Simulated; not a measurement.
**BeNa− (triplet): one geometry, many settings at distance Be1–Na2 = 6.067 Å**

What do other methods and options give for BeNa− (triplet) at this geometry, and how long do they take?

Computed with an electronic-structure code, Gaussian basis. Level: the settings change from run to run.

46 further runs of the same task are left out: 22 for a known fault of the program, 18 that didn't finish, 6 set aside as unsound or not needed.

## 1. The geometry

The geometry derives from a PBE0/def2-TZVPD stationary point (not a proven minimum). One bond is set to the value named and the two fragments are kept rigid.

2 atoms, charge -1, spin multiplicity 3.

Atoms are counted from 1 here; the program's logs count them from 0.

No contacts short enough for the rule that draws bonds.

## 2. MP2 on UHF/def2-SVP

File in.yaml:

```yaml
crystal:
  periodic: [false, false, false]
  atoms:
    - {symbol: Be, position_ang: [0.000000, 0.000000, 0.000000]}
    - {symbol: Na, position_ang: [0.000000, 0.000000, 6.067000]}
basis:
  gaussian: {orbitals: def2-SVP, fitting: {mean_field: def2-universal-jkfit}}
total_charge: -1
magnetization: {spin_polarized: true, initial_magnetization: 2}
correlation: {method: mp2, electrons: all}
scf: {lower_state_search: full}
output: {forces: true}
```

The run is started by

```console
$ dft run in.yaml --threads 1 --pin off --events-out ev --progress --plain --max-ram 2393MiB
```

Output:

```text
Functional definition: HF
  name "HF"
  cite "Fock, Z. Phys. 61, 126 (1930) doi:10.1007/BF01340294"
  parent pbe
  exchange = exact_x
  correlation = 0
163 factors; integrals over basis functions are off by at most 2.4e-1 eV
mean field evaluation 1: about -4796.3346 eV, gradient 5.4e0 eV
mean field evaluation 2: about -4797.2152 eV, gradient 1.6e0 eV
mean field evaluation 4: about -4797.3157 eV, gradient 1.4e-1 eV
mean field evaluation 8: about -4797.3168 eV, gradient 2.4e-2 eV
mean field evaluation 16: about -4797.3176 eV, gradient 5.8e-4 eV
mean field evaluation 32: about -4797.8195 eV, gradient 3.0e-1 eV
mean field evaluation 64: about -4797.3245 eV, gradient 1.8e-2 eV
mean field evaluation 96: about -4797.3260 eV, gradient 9.5e-5 eV
mean field evaluation 128: about -4797.7062 eV, gradient 1.5e0 eV
mean field evaluation 160: about -4796.7779 eV, gradient 1.5e0 eV
mean field evaluation 192: about -4797.2691 eV, gradient 1.1e0 eV
mean field evaluation 224: about -4797.3176 eV, gradient 1.1e-4 eV
mean field evaluation 256: about -4797.8300 eV, gradient 6.2e-2 eV
mean field -4797.83055539 eV, -176.3170208241 hartree, gradient 2.5e-6 eV, S^2 2.050418; 26 other end points of the search recorded, 0 dependent functions left out
reference -4797.83055539 eV, -176.3170208241 hartree; 9, 7 occupied and 15, 17 virtual orbitals, 163 factors
second order -0.59217040 eV of doubles, -0.00000000 eV of singles
the calculation of the forces begins
Total energy: -4798.42272579 eV, -176.3387826849 hartree
Atom 0 at     0.000000     0.000000     0.000000 Å, force    -0.000000    -0.000000     0.214628 eV/Å
Atom 1 at     0.000000     0.000000     6.067000 Å, force     0.000000     0.000000    -0.214628 eV/Å
Dipole moment:     0.000000    -0.144971     1.923119 e Å
```

Wall time 0.9 s (1 thread of Arm Neoverse V1, shared host).

From the report: ⟨S²⟩ of the determinant 2.050 (pure triplet: 2.00).

## 3. CCSDT on UHF/def2-mTZVP

File in.yaml:

```yaml
crystal:
  periodic: [false, false, false]
  atoms:
    - {symbol: Be, position_ang: [0.000000, 0.000000, 0.000000]}
    - {symbol: Na, position_ang: [0.000000, 0.000000, 6.067000]}
basis:
  gaussian: {orbitals: def2-mTZVP}
total_charge: -1
magnetization: {spin_polarized: true, initial_magnetization: 2}
correlation: {method: ccsdt, electrons: outside_noble_gas}
output: {forces: true}
```

Same command.

Output, shortened:

```text
Functional definition: HF
  name "HF"
  cite "Fock, Z. Phys. 61, 126 (1930) doi:10.1007/BF01340294"
  parent pbe
[...]
471 factors; integrals over basis functions are off by at most 1.4e-7 eV
[...]
mean field -4799.91090939 eV, -176.3934724236 hartree, gradient 9.0e-6 eV, S^2 2.037443; 32 other end points of the search recorded, 0 dependent functions left out
determinant -4799.91090939 eV, -176.3934724236 hartree, with singles and doubles -4801.01417912 eV, -176.4340168383 hartree
determinant -4799.64806058 eV, -176.3838129081 hartree, with singles and doubles -4800.61502631 eV, -176.4193482430 hartree
determinant -4799.40493414 eV, -176.3748781760 hartree, with singles and doubles -4800.63784779 eV, -176.4201869172 hartree
determinant -4799.40198647 eV, -176.3747698512 hartree, with singles and doubles -4800.63369693 eV, -176.4200343757 hartree
[...]
determinant -4799.40493414 eV, -176.3748781760 hartree, with singles and doubles -4800.66747251 eV, -176.4212756053 hartree
determinant -4799.40198647 eV, -176.3747698512 hartree, with singles and doubles -4800.66705147 eV, -176.4212601327 hartree
6 core orbitals not correlated: weight in the atoms' cores, before any rotation towards them, 1.000 or more for the frozen orbitals, at most 0.000 for the correlated occupied ones
reference -4799.91090939 eV, -176.3934724236 hartree; 3, 1 occupied and 16, 18 virtual orbitals, 471 factors
second order -0.57526935 eV of doubles, -0.00000000 eV of singles
cycle   1  -0.82962285 eV  change   -2.5e-1 eV  update   8.1e-2
[...]
cycle  29  -1.13830033 eV  change   -4.9e-9 eV  update   2.7e-8
[...]
Total energy: -4801.04920972 eV, -176.4353041891 hartree
Atom 0 at     0.000000     0.000000     0.000000 Å, force     0.000000     0.000000     0.163524 eV/Å
Atom 1 at     0.000000     0.000000     6.067000 Å, force    -0.000000    -0.000000    -0.163524 eV/Å
Dipole moment:     0.000000     0.000000     0.982941 e Å
```

Wall time 4.9 s (1 thread of Arm Neoverse V1, shared host).

From the report: ⟨S²⟩ of the determinant 2.037 (pure triplet: 2.00); correlation -1.1383 eV; T1 0.057; largest double amplitude 0.14.

## 4. CCSDT(Q) on UHF/cc-pVDZ

File in.yaml:

```yaml
crystal:
  periodic: [false, false, false]
  atoms:
    - {symbol: Be, position_ang: [0.000000, 0.000000, 0.000000]}
    - {symbol: Na, position_ang: [0.000000, 0.000000, 6.067000]}
basis:
  gaussian: {orbitals: cc-pVDZ}
total_charge: -1
magnetization: {spin_polarized: true, initial_magnetization: 2}
correlation: {method: ccsdt_q, electrons: outside_noble_gas}
```

Same command.

Output, shortened:

```text
Functional definition: HF
  name "HF"
  cite "Fock, Z. Phys. 61, 126 (1930) doi:10.1007/BF01340294"
  parent pbe
[...]
552 factors; integrals over basis functions are off by at most 5.0e-8 eV
[...]
mean field -4800.36517187 eV, -176.4101662620 hartree, gradient 2.2e-6 eV, S^2 2.114982; 35 other end points of the search recorded, 0 dependent functions left out
determinant -4800.36517187 eV, -176.4101662620 hartree, with singles and doubles -4801.63838733 eV, -176.4569560671 hartree
determinant -4800.29591696 eV, -176.4076211910 hartree, with singles and doubles -4801.57676808 eV, -176.4546916015 hartree
determinant -4800.29175675 eV, -176.4074683059 hartree, with singles and doubles -4801.57670878 eV, -176.4546894222 hartree
determinant -4800.28731250 eV, -176.4073049828 hartree, with singles and doubles -4801.57663474 eV, -176.4546867011 hartree
[...]
determinant -4800.28731250 eV, -176.4073049828 hartree, with singles and doubles -4801.57420920 eV, -176.4545975644 hartree
determinant -4800.36426574 eV, -176.4101329622 hartree, with singles and doubles -4801.64236705 eV, -176.4571023189 hartree
determinant -4800.36426574 eV, -176.4101329622 hartree, with singles and doubles -4801.64544501 eV, -176.4572154318 hartree
6 core orbitals not correlated: weight in the atoms' cores, before any rotation towards them, 1.000 or more for the frozen orbitals, at most 0.000 for the correlated occupied ones
reference -4800.36426574 eV, -176.4101329622 hartree; 3, 1 occupied and 23, 25 virtual orbitals, 552 factors
second order -0.70482352 eV of doubles, -0.00000000 eV of singles
cycle   1  -0.96247521 eV  change   -2.6e-1 eV  update   8.3e-2
[...]
cycle  20  -1.29953799 eV  change   -1.2e-7 eV  update   3.4e-7
perturbative correction -0.00011390 eV, -0.0000041859 hartree
Total energy: -4801.66391763 eV, -176.4578942883 hartree
```

Run time: 9.5 s. Hardware: 1 thread of Arm Neoverse V1, shared host.

From the report: ⟨S²⟩ of the determinant 2.081 (pure triplet: 2.00); correlation -1.2997 eV; T1 0.059; largest double amplitude 0.14.

## 5. CCSDT(Q)/cc-pVDZ

File in.yaml:

```yaml
crystal:
  periodic: [false, false, false]
  atoms:
    - {symbol: Be, position_ang: [0.000000, 0.000000, 0.000000]}
    - {symbol: Na, position_ang: [0.000000, 0.000000, 6.067000]}
basis:
  gaussian: {orbitals: cc-pVDZ}
total_charge: -1
magnetization: {spin_polarized: false, initial_magnetization: 2}
hamiltonian: {xc: {name: PBE0}}
correlation: {method: ccsdt_q, electrons: outside_noble_gas, diis_vectors: 4}
```

Launched as before.

Output, shortened:

```text
Functional definition: PBE0
  name "PBE0"
  cite "Adamo & Barone, J. Chem. Phys. 110, 6158 (1999) doi:10.1063/1.478522"
  cite "Perdew, Burke & Ernzerhof, Phys. Rev. Lett. 77, 3865 (1996) doi:10.1103/PhysRevLett.77.3865"
  parent pbe
[...]
552 factors; integrals over basis functions are off by at most 5.0e-8 eV
[...]
mean field -4811.31289428 eV, -176.8124876396 hartree, gradient 7.2e-6 eV, S^2 2.000000; 14 other end points of the search recorded, 0 dependent functions left out
[...]
6 core orbitals not correlated: weight in the atoms' cores, before any rotation towards them, 1.000 or more for the frozen orbitals, at most 0.000 for the correlated occupied ones
reference -4800.16366356 eV, -176.4027609681 hartree; 3, 1 occupied and 23, 25 virtual orbitals, 552 factors
second order -0.84908348 eV of doubles, -0.06412502 eV of singles
cycle   1  -1.15286926 eV  change   -2.9e-1 eV  update   8.1e-2
[...]
cycle  24  -1.46865510 eV  change   -1.7e-8 eV  update   3.3e-7
perturbative correction -0.00010436 eV, -0.0000038352 hartree
WARN: these amplitudes may be one of several solutions (largest doubles amplitude 0.14, level shift 0.67 eV)
Total energy: -4801.63242303 eV, -176.4567368829 hartree
```

Wall time 14 s (1 thread of Arm Neoverse V1, shared host).

From the report: correlation -1.4688 eV; T1 0.076; largest double amplitude 0.14. The orbitals are Kohn-Sham ones, so correlation energy and T1 don't compare with those on Hartree-Fock orbitals. The report flags that the cluster equations may have other roots.

## 6. CCSDT(Q) on UHF/cc-pVDZ

File in.yaml:

```yaml
crystal:
  periodic: [false, false, false]
  atoms:
    - {symbol: Be, position_ang: [0.000000, 0.000000, 0.000000]}
    - {symbol: Na, position_ang: [0.000000, 0.000000, 6.067000]}
basis:
  gaussian: {orbitals: cc-pVDZ}
total_charge: -1
magnetization: {spin_polarized: true, initial_magnetization: 2}
correlation: {method: ccsdt_q, electrons: valence}
```

Launched as before.

Output, shortened:

```text
Functional definition: HF
  name "HF"
  cite "Fock, Z. Phys. 61, 126 (1930) doi:10.1007/BF01340294"
  parent pbe
[...]
552 factors; integrals over basis functions are off by at most 5.0e-8 eV
[...]
mean field -4800.36517187 eV, -176.4101662620 hartree, gradient 2.2e-6 eV, S^2 2.114982; 35 other end points of the search recorded, 0 dependent functions left out
determinant -4800.36517187 eV, -176.4101662620 hartree, with singles and doubles -4801.68642881 eV, -176.4587215588 hartree
determinant -4800.29591696 eV, -176.4076211910 hartree, with singles and doubles -4801.62055807 eV, -176.4563008537 hartree
determinant -4800.29175675 eV, -176.4074683059 hartree, with singles and doubles -4801.62050005 eV, -176.4562987216 hartree
determinant -4800.28731250 eV, -176.4073049828 hartree, with singles and doubles -4801.62045364 eV, -176.4562970160 hartree
[...]
determinant -4800.28731250 eV, -176.4073049828 hartree, with singles and doubles -4801.61826057 eV, -176.4562164222 hartree
determinant -4800.36426574 eV, -176.4101329622 hartree, with singles and doubles -4801.68880373 eV, -176.4588088355 hartree
determinant -4800.36426574 eV, -176.4101329622 hartree, with singles and doubles -4801.68988460 eV, -176.4588485567 hartree
1 core orbitals not correlated: weight in the atoms' cores, before any rotation towards them, 1.000 or more for the frozen orbitals, at most 0.000 for the correlated occupied ones
reference -4800.36426574 eV, -176.4101329622 hartree; 8, 6 occupied and 23, 25 virtual orbitals, 552 factors
second order -0.75380152 eV of doubles, -0.00000000 eV of singles
cycle   1  -1.00882307 eV  change   -2.6e-1 eV  update   8.3e-2
[...]
cycle  18  -1.34567649 eV  change    7.7e-7 eV  update   1.4e-6
perturbative correction -0.00018631 eV, -0.0000068468 hartree
Total energy: -4801.71012854 eV, -176.4595925077 hartree
```

Run time: 27 s. Hardware: 1 thread of Arm Neoverse V1, shared host; peak memory 0.26 GiB.

From the report: ⟨S²⟩ of the determinant 2.081 (pure triplet: 2.00); correlation -1.3459 eV; T1 0.031; largest double amplitude 0.14.

## 7. CCSD(T)/def2-SVPD

File in.yaml:

```yaml
crystal:
  periodic: [false, false, false]
  atoms:
    - {symbol: Be, position_ang: [0.000000, 0.000000, 0.000000]}
    - {symbol: Na, position_ang: [0.000000, 0.000000, 6.067000]}
basis:
  gaussian: {orbitals: def2-SVPD}
total_charge: -1
magnetization: {spin_polarized: true, initial_magnetization: 2}
hamiltonian: {xc: {name: B3LYP}}
correlation: {method: ccsd_t, electrons: outside_noble_gas}
accuracy: high
```

The command is unchanged.

Output, shortened:

```text
Functional definition: B3LYP
  name "B3LYP"
  cite "Stephens, Devlin, Chabalowski & Frisch, J. Phys. Chem. 98, 11623 (1994) doi:10.1021/j100096a001"
  cite "Becke, Phys. Rev. A 38, 3098 (1988) doi:10.1103/PhysRevA.38.3098"
  cite "Lee, Yang & Parr, Phys. Rev. B 37, 785 (1988) doi:10.1103/PhysRevB.37.785"
  cite "Vosko, Wilk & Nusair, Can. J. Phys. 58, 1200 (1980) doi:10.1139/p80-159"
[...]
550 factors; integrals over basis functions are off by at most 3.1e-9 eV
[...]
mean field -4813.36668306 eV, -176.8879629855 hartree, gradient 1.8e-8 eV, S^2 2.001132; 16 other end points of the search recorded, 0 dependent functions left out
6 core orbitals not correlated: weight in the atoms' cores, before any rotation towards them, 1.000 or more for the frozen orbitals, at most 0.000 for the correlated occupied ones
reference -4798.05771875 eV, -176.3253689238 hartree; 3, 1 occupied and 21, 23 virtual orbitals, 550 factors
second order -0.64862898 eV of doubles, -0.07856900 eV of singles
cycle   1  -1.03465202 eV  change   -3.1e-1 eV  update   9.6e-2
[...]
cycle  33  -1.36794741 eV  change   2.5e-10 eV  update  4.6e-10
perturbative correction -0.01932420 eV, -0.0007101513 hartree
WARN: these amplitudes may be one of several solutions (largest doubles amplitude 0.11, level shift 0.01 eV)
Total energy: -4799.44499036 eV, -176.3763502151 hartree
```

Wall time 31 s (1 thread of Arm Neoverse V1, shared host).

From the report: ⟨S²⟩ of the determinant 2.001 (pure triplet: 2.00); correlation -1.3873 eV; T1 0.115; largest double amplitude 0.11. The orbitals are Kohn-Sham ones, so correlation energy and T1 don't compare with those on Hartree-Fock orbitals. The report flags that the cluster equations may have other roots.

## 8. CCSD on UHF/def2-mTZVP

File in.yaml:

```yaml
crystal:
  periodic: [false, false, false]
  atoms:
    - {symbol: Be, position_ang: [0.000000, 0.000000, 0.000000]}
    - {symbol: Na, position_ang: [0.000000, 0.000000, 6.067000]}
basis:
  gaussian: {orbitals: def2-mTZVP}
total_charge: -1
magnetization: {spin_polarized: true, initial_magnetization: 2}
correlation: {method: ccsd, electrons: valence}
accuracy: high
```

The command is unchanged.

Output, shortened:

```text
Functional definition: HF
  name "HF"
  cite "Fock, Z. Phys. 61, 126 (1930) doi:10.1007/BF01340294"
  parent pbe
[...]
483 factors; integrals over basis functions are off by at most 3.2e-8 eV
[...]
mean field -4799.91090940 eV, -176.3934724239 hartree, gradient 6.1e-8 eV, S^2 2.037442; 33 other end points of the search recorded, 0 dependent functions left out
determinant -4799.91090940 eV, -176.3934724239 hartree, with singles and doubles -4803.46692121 eV, -176.5241534477 hartree
determinant -4799.64806058 eV, -176.3838129081 hartree, with singles and doubles -4803.06155425 eV, -176.5092564865 hartree
determinant -4799.40493414 eV, -176.3748781761 hartree, with singles and doubles -4803.07357342 eV, -176.5096981831 hartree
determinant -4799.40198647 eV, -176.3747698513 hartree, with singles and doubles -4803.07577039 eV, -176.5097789200 hartree
[...]
determinant -4799.91090940 eV, -176.3934724239 hartree, with singles and doubles -4803.46731906 eV, -176.5241680682 hartree
determinant -4799.64806058 eV, -176.3838129081 hartree, with singles and doubles -4803.07555137 eV, -176.5097708711 hartree
determinant -4799.40493414 eV, -176.3748781761 hartree, with singles and doubles -4803.11139998 eV, -176.5110882834 hartree
determinant -4799.40198647 eV, -176.3747698513 hartree, with singles and doubles -4803.11124958 eV, -176.5110827562 hartree
1 core orbitals not correlated: weight in the atoms' cores, before any rotation towards them, 1.000 or more for the frozen orbitals, at most 0.000 for the correlated occupied ones
reference -4799.91090940 eV, -176.3934724239 hartree; 8, 6 occupied and 16, 18 virtual orbitals, 483 factors
second order -2.94359621 eV of doubles, -0.00000000 eV of singles
cycle   1  -3.55641698 eV  change   -7.3e-6 eV  update   3.9e-6
[...]
cycle  19  -3.55641872 eV  change  -7.4e-10 eV  update   1.3e-9
Total energy: -4803.46732812 eV, -176.5241684014 hartree
```

Wall time 5.5 s (1 thread of Arm Neoverse V1, shared host).

From the report: ⟨S²⟩ of the determinant 2.037 (pure triplet: 2.00); correlation -3.5564 eV; T1 0.026; largest double amplitude 0.13.

## 9. CCSD/6-31G*

File in.yaml:

```yaml
crystal:
  periodic: [false, false, false]
  atoms:
    - {symbol: Be, position_ang: [0.000000, 0.000000, 0.000000]}
    - {symbol: Na, position_ang: [0.000000, 0.000000, 6.067000]}
basis:
  gaussian: {orbitals: "6-31G*"}
total_charge: -1
magnetization: {spin_polarized: true, initial_magnetization: 2}
hamiltonian: {xc: {name: r2SCAN}}
correlation: {method: ccsd, electrons: all}
```

Same command.

Output, shortened:

```text
Functional definition: r2SCAN
  name "r2SCAN"
  cite "Furness, Kaplan, Ning, Perdew & Sun, J. Phys. Chem. Lett. 11, 8208 (2020) doi:10.1021/acs.jpclett.0c02405"
  cite "Furness, Kaplan, Ning, Perdew & Sun, J. Phys. Chem. Lett. 11, 9248 (2020) doi:10.1021/acs.jpclett.0c03077"
  parent r2scan
[...]
298 factors; integrals over basis functions are off by at most 2.0e-4 eV
[...]
mean field -4813.05657541 eV, -176.8765667395 hartree, gradient 1.4e-6 eV, S^2 2.007085; 15 other end points of the search recorded, 0 dependent functions left out
reference -4799.50641703 eV, -176.3786076035 hartree; 9, 7 occupied and 25, 27 virtual orbitals, 298 factors
second order -0.95586799 eV of doubles, -0.11686483 eV of singles
cycle   1  -1.30056070 eV  change   -2.8e-1 eV  update   9.0e-2
[...]
cycle  13  -1.67121954 eV  change    1.4e-5 eV  update   1.3e-5
WARN: these amplitudes may be one of several solutions (largest doubles amplitude 0.16, level shift 0.73 eV)
Total energy: -4801.17763657 eV, -176.4400237889 hartree
```

Run time: 25 s. Hardware: 1 thread of Arm Neoverse V1, shared host.

From the report: ⟨S²⟩ of the determinant 2.007 (pure triplet: 2.00); correlation -1.6712 eV; T1 0.057; largest double amplitude 0.16. The orbitals are Kohn-Sham ones, so correlation energy and T1 don't compare with those on Hartree-Fock orbitals. The report flags that the cluster equations may have other roots.

## 10. CCSD(T)/def2-mTZVP

File in.yaml:

```yaml
crystal:
  periodic: [false, false, false]
  atoms:
    - {symbol: Be, position_ang: [0.000000, 0.000000, 0.000000]}
    - {symbol: Na, position_ang: [0.000000, 0.000000, 6.067000]}
basis:
  gaussian: {orbitals: def2-mTZVP}
total_charge: -1
magnetization: {spin_polarized: false, initial_magnetization: 2}
hamiltonian: {xc: {name: PBE}}
correlation: {method: ccsd_t, electrons: all}
```

Same command.

Output, shortened:

```text
Functional definition: PBE
  name "PBE"
  cite "Perdew, Burke & Ernzerhof, Phys. Rev. Lett. 77, 3865 (1996) doi:10.1103/PhysRevLett.77.3865"
  parent pbe
[...]
306 factors; integrals over basis functions are off by at most 1.8e-4 eV
[...]
mean field -4810.55913028 eV, -176.7847873239 hartree, gradient 8.4e-6 eV, S^2 2.000000; 9 other end points of the search recorded, 0 dependent functions left out
[...]
reference -4799.66592764 eV, -176.3844695104 hartree; 9, 7 occupied and 16, 18 virtual orbitals, 306 factors
second order -3.08584584 eV of doubles, -0.16134938 eV of singles
cycle   1  -3.44787351 eV  change   -2.9e-1 eV  update   8.8e-2
[...]
cycle  15  -3.80838867 eV  change   -4.1e-6 eV  update   6.0e-6
perturbative correction -0.06920109 eV, -0.0025430931 hartree
WARN: these amplitudes may be one of several solutions (largest doubles amplitude 0.11, level shift 1.00 eV)
Total energy: -4803.54351739 eV, -176.5269683055 hartree
```

It took 8.5 s on 1 thread of Arm Neoverse V1, shared host.

From the report: correlation -3.8776 eV; T1 0.036; largest double amplitude 0.11. The orbitals are Kohn-Sham ones, so correlation energy and T1 don't compare with those on Hartree-Fock orbitals. The report flags that the cluster equations may have other roots.

## 11. All runs side by side

 † marks a result that the program doubts.

| level | correlated | functions | energy (eV) | time |
| --- | --- | --- | --- | --- |
| MP2 on UHF/def2-SVP | all | 24 | -4798.4227 | 0.9 s |
| CCSDT on UHF/def2-mTZVP | outside noble gas | 25 | -4801.0492 | 4.9 s |
| CCSDT(Q) on UHF/cc-pVDZ | outside noble gas | 32 | -4801.6639 | 9.5 s |
| CCSDT(Q)/cc-pVDZ (on PBE0 orbitals) † | outside noble gas | 32 | -4801.6324 | 14 s |
| CCSDT(Q) on UHF/cc-pVDZ | valence | 32 | -4801.7101 | 27 s |
| CCSD(T)/def2-SVPD (on B3LYP orbitals) † | outside noble gas | 30 | -4799.4450 | 31 s |
| CCSD on UHF/def2-mTZVP | valence | 25 | -4803.4673 | 5.5 s |
| CCSD/6-31G* (on r2SCAN orbitals) † | all | 34 | -4801.1776 | 25 s |
| CCSD(T)/def2-mTZVP (on PBE orbitals) † | all | 25 | -4803.5435 | 8.5 s |

## 12. Summary of results

```
quantity                                          value
    runs                                              9
quickest                     MP2 on UHF/def2-SVP, 0.9 s
 slowest  CCSD(T)/def2-SVPD (on B3LYP orbitals) †, 31 s
```

In words: Total energies in different bases, with other cores or another treatment of relativity can't be set against each other. CCSD(T)/def2-SVPD (on B3LYP orbitals) † took 34 times as long as MP2 on UHF/def2-SVP; the jobs differ in more than the method.
